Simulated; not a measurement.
# CCl2F2: one candidate structure

Aim: relax CCl2F2 from this start, structure listed in a database for this formula (P1, No. 1), and see where it ends.

Program: an electronic-structure code. Level of theory: DFT PBE, scalar-relativistic, plane waves, PAW. These are calculated values, not measurements.

### 1 The starting structure

Symmetry: P1, No. 1, triclinic system. The conventional cell has a = 5.352 Å, b = 5.940 Å, c = 8.400 Å, α = 81.75°, β = 71.42°, γ = 63.23°. Around C (site symmetry 1) lie 2 F at 1.38 Å and 2 Cl at 1.73 to 1.79 Å. Around C (site symmetry 1) lie 2 F at 1.36 to 1.43 Å and 2 Cl at 1.76 to 1.77 Å. Cl (site symmetry 1) is surrounded by 1 C at 1.73 Å. Around Cl (site symmetry 1) lie 1 C at 1.79 Å. Around Cl (site symmetry 1) lie 1 C at 1.77 Å. Cl (site symmetry 1) is surrounded by 1 C at 1.76 Å. F (site symmetry 1) is surrounded by 1 C at 1.38 Å. Only part of the 10 independent sites is listed.

Coordinates:

```cif
data_structure
_symmetry_space_group_name_H-M 'P1'
_symmetry_Int_Tables_number 1
_cell_length_a 5.3517
_cell_length_b 5.9404
_cell_length_c 8.4003
_cell_angle_alpha 81.750
_cell_angle_beta 71.425
_cell_angle_gamma 63.227
_cell_volume 226.01
loop_
_atom_site_label
_atom_site_type_symbol
_atom_site_symmetry_multiplicity
_atom_site_Wyckoff_symbol
_atom_site_fract_x
_atom_site_fract_y
_atom_site_fract_z
_atom_site_occupancy
C1 C 1 a 0.00366 0.00116 0.00573 1
C2 C 1 a 0.75865 0.50403 0.49537 1
Cl1 Cl 1 a 0.08710 0.25225 0.92858 1
Cl2 Cl 1 a 0.28805 0.74080 0.07176 1
Cl3 Cl 1 a 0.09838 0.23708 0.43011 1
Cl4 Cl 1 a 0.78411 0.75370 0.56764 1
F1 F 1 a 0.74016 0.08736 0.12879 1
F2 F 1 a 0.96187 0.91446 0.87631 1
F3 F 1 a 0.58311 0.41805 0.63163 1
F4 F 1 a 0.62707 0.58725 0.37089 1
```

### 2 Quick check of gap, pressure and forces

Contents of input.yaml:

```yaml
crystal:
  lattice:
    - [5.351732, 0.0, 0.0]
    - [2.675866, 5.303625, 0.0]
    - [2.675866, 0.0, 7.962666]
  atoms:
    - { symbol: C, position: [0.995174, 0.001164, 0.99427] }
    - { symbol: C, position: [0.737323, 0.504025, 0.504633] }
    - { symbol: Cl, position: [0.660649, 0.252247, 0.071416] }
    - { symbol: Cl, position: [0.971141, 0.740804, 0.92824] }
    - { symbol: Cl, position: [0.664536, 0.237081, 0.569887] }
    - { symbol: Cl, position: [0.46219, 0.753703, 0.432363] }
    - { symbol: F, position: [0.172482, 0.087361, 0.871206] }
    - { symbol: F, position: [0.123667, 0.914459, 0.12369] }
    - { symbol: F, position: [0.998838, 0.418049, 0.36837] }
    - { symbol: F, position: [0.785677, 0.587249, 0.62911] }
basis:
  ecutwfc: 420
kpoints:
  mp_grid: { grid: [4, 4, 4] }
hamiltonian:
  xc: pbe
scf:
  occupations: { method: gaussian, width: 0.1 }
  lower_state_search: "off"
output:
  forces: true
  stress: true
  eigenvalues: true
```

Launch:

```sh
$ dft run input.yaml --threads 1 --pin off --max-ram 2560MiB --backend cpu --events-out ev --progress --plain --runs-dir out
```

Standard output, shortened:

```text
Warning: RAYON_NUM_THREADS=1 ignored (pool sized by the plan → 1); use --threads N
[...]
Pseudopotentials: kind: paw
Pseudopotential: C, paw, valence charge 4, recommended cutoff 420 eV (normal), C.paw
Pseudopotential: Cl, paw, valence charge 7, recommended cutoff 420 eV (normal), Cl.paw
Pseudopotential: F, paw, valence charge 7, recommended cutoff 420 eV (normal), F.paw
Functional definition: PBE
[...]
Crystal: 10 atoms, lattice volume = 226.009 Å³
Basis set: ecut = 420 eV, 4359 PW (Γ), exchange–correlation on 72×80×120 points (8 copies of the dense FFT grid, shifted against one another)
Bands: 42, of which v1, the nominal top of the filled ones, is band 32 counted from 1 (31 counted from 0)
Symmetry: 1 space group operations
[...]
E sigma→0 (E₀):  -8051.992416 eV
Fermi energy:    1.301169 eV
[...]
--- Forces (eV/Å), atoms counted from 1 ---
  atom   1  C      1.25807634    -0.43773335     0.46897141
  atom   2  C      0.92918217    -0.65370118    -1.07081279
  atom   3  Cl    -0.57497410     0.48502286     0.04494925
  atom   4  Cl     0.32268172     0.48992323    -0.18459547
  atom   5  Cl     0.05461458     0.30268682     0.15513302
  atom   6  Cl     0.00630006    -0.04801701     0.05476149
  atom   7  F     -0.73703496    -0.66864692     0.40994458
  atom   8  F     -0.26983698     0.13068038    -0.71999090
[...]
--- Stress (GPa, compression-positive) ---
       -0.703111      -0.899601       0.286686
       -0.899601      -0.624336      -0.167805
        0.286686      -0.167805      -1.870140
  P = ⅓ Tr σ = -1.0659 GPa (-10.659 kbar)
--- Band table (eV; the first three rows and the last of 36) ---
[...]
```

It took 19 s on 1 thread of Arm Neoverse V2, shared host; peak memory 0.51 GiB.

The probe gives pressure -1.1 GPa, largest force 1.80 eV/Å, gap on this mesh 5.64 eV. With stress or forces this large, a rough relaxation on a coarse mesh goes ahead of the careful one.

(Part 1 of 4 ends here.)
